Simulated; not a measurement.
**[CdCl4]2-: inputs that go wrong**

Aim: try 2 inputs for [CdCl4]2- as typed, read how each ends, and find what has to change.

Program: an electronic-structure code, Gaussian basis. Level of theory: the settings change from run to run. These are calculated values, not measurements.

3 further runs of the same task are left out: 2 that didn't finish, 1 set aside as unsound or not needed. Runs told in other sessions of the task aren't counted.

## Step 1: The molecule

The structure was relaxed beforehand with PBE0-D4/def2-SVPD. Cd takes a core potential in def2 sets; no spin-orbit term is included.

5 atoms, charge -2, spin multiplicity 1.

Atoms are counted from 1 here; the program's logs count them from 0.

Bond lengths: Cd1–Cl2 2.542 Å, Cd1–Cl3 2.542 Å, Cd1–Cl4 2.542 Å, Cd1–Cl5 2.542 Å. Angles: Cl2–Cd1–Cl3 109.5°, Cl2–Cd1–Cl4 109.5°, Cl2–Cd1–Cl5 109.5°, Cl3–Cd1–Cl4 109.5°, Cl3–Cd1–Cl5 109.5°, Cl4–Cd1–Cl5 109.5°.

Coordinates:

```xyz
5
charge -2, multiplicity 1
Cd   -0.0001    0.0001    0.0001
Cl    0.0114   -0.0182    2.5418
Cl    2.3927    0.0119   -0.8582
Cl   -1.2069    2.0786   -0.8270
Cl   -1.1971   -2.0724   -0.8567
```

## Step 2: Attempt 1

Input file in.yaml:

```yaml
crystal:
  periodic: [false, false, false]
  atoms:
    - {symbol: Cd, position_ang: [-0.062938, 0.201621, 0.025840]}
    - {symbol: Cl, position_ang: [0.040203, -0.239965, 2.313601]}
    - {symbol: Cl, position_ang: [2.315438, -0.003768, -0.832190]}
    - {symbol: Cl, position_ang: [-1.362802, 1.899351, -0.934244]}
    - {symbol: Cl, position_ang: [-1.352275, -1.885945, -0.916276]}
basis:
  gaussian: {orbitals: def2-mTZVPP, point_charges: [{charge: 1.00, position_ang: [6.015, -0.014, -0.681]}]}
total_charge: -2
hamiltonian: {xc: {name: M06-2X}}
accuracy: high
scf: {omitted_lower_state_checks: [starts]}
```

Run with:

```console
$ dft run in.yaml --threads 4 --pin off --events-out ev --progress --plain --max-ram 3916MiB
```

Standard output:

```text
Error: YAML parse error: error: line 12 column 19: hamiltonian.xc: no functional is named "M06-2X"; the names, which are not case-sensitive, are SVWN5, SPW92, PBE, PBE0, PBEsol, revPBE, revPBE0, RPBE, rPW86-PBE, HSE06, wPBEh, LC-wPBE, HISS, HF, BLYP, B3LYP, B3LYP5, BHLYP, CAM-B3LYP, r2SCAN, r2SCANh, r2SCAN0, r2SCAN50, B97, wB97, wB97X, wB97X-V, B97M-V, wB97M-V, B2PLYP, B2GP-PLYP, PBE0-DH, PBE-QIDH
  --> <input>:12:19
   |
10 |   gaussian: {orbitals: def2-mTZVPP, point_charges: [{charge: 1.00, position_ang: [6…
11 | total_charge: -2
12 | hamiltonian: {xc: {name: M06-2X}}
   |                   ^ hamiltonian.xc: no functional is named "M06-2X"; the names, which are not case-sensitive, are SVWN5, SPW92, PBE, PBE0, PBEsol, revPBE, revPBE0, RPBE, rPW86-PBE, HSE06, wPBEh, LC-wPBE, HISS, HF, BLYP, B3LYP, B3LYP5, BHLYP, CAM-B3LYP, r2SCAN, r2SCANh, r2SCAN0, r2SCAN50, B97, wB97, wB97X, wB97X-V, B97M-V, wB97M-V, B2PLYP, B2GP-PLYP, PBE0-DH, PBE-QIDH
13 | accuracy: high
14 | scf: {omitted_lower_state_checks: [starts]}
   |
```

It took 0.05 s on 4 threads of Arm Neoverse V1, shared host.

What is wrong: Refused before any calculation. The method's name isn't one that the program takes here. Its coordinates are also moved off the relaxed structure (shortest distance 2.33 Å, against 2.54 Å), and have to be restored too. Fix: name a functional that the program knows, and remove the point charge.

## Step 3: Attempt 2

Input file in.yaml:

```yaml
crystal:
  periodic: [false, false, false]
  atoms:
    - {symbol: Cd, position_ang: [-0.000127, 0.000120, 0.000136]}
    - {symbol: Cl, position_ang: [0.011413, -0.018217, 2.541803]}
    - {symbol: Cl, position_ang: [2.392736, 0.011877, -0.858173]}
    - {symbol: Cl, position_ang: [-1.206950, 2.078589, -0.827046]}
    - {symbol: Cl, position_ang: [-1.197073, -2.072369, -0.856720]}
basis:
  gaussian: {orbitals: def2-TZVPP}
total_charge: -2
magnetization: {spin_polarized: true, initial_magnetization: 2}
hamiltonian: {xc: {name: HF}}
correlation: {method: mp2, frozen_orbitals: {Cd: 9}}
```

Same command.

Standard output:

```text
Functional definition: HF
  name "HF"
  cite "Fock, Z. Phys. 61, 126 (1930) doi:10.1007/BF01340294"
  parent pbe
  exchange = exact_x
  correlation = 0
Error: "frozen_orbitals" has no count for Cl
```

Wall time 0.05 s (4 threads of Arm Neoverse V1, shared host).

What is wrong: Refused before any calculation. Frozen orbitals are typed for one element alone, and the program wants a count for each. It also asks for charge -2 and multiplicity 3, another species or state than the molecule above. Cure: leave frozen_orbitals out, or give every element a count that its core really has, and set charge and spin to those of the species named.

## Step 4: Summary

```tsv
attempt	level	ended	cause	time
1	M06-2X/def2-mTZVPP	refused	the method's name isn't one that the program takes here	0.05 s
2	MP2/def2-TZVPP	refused	frozen orbitals are typed for one element alone, and the program wants a count for each	0.05 s
```

In words: 2 refused. A refusal costs next to no computing time.
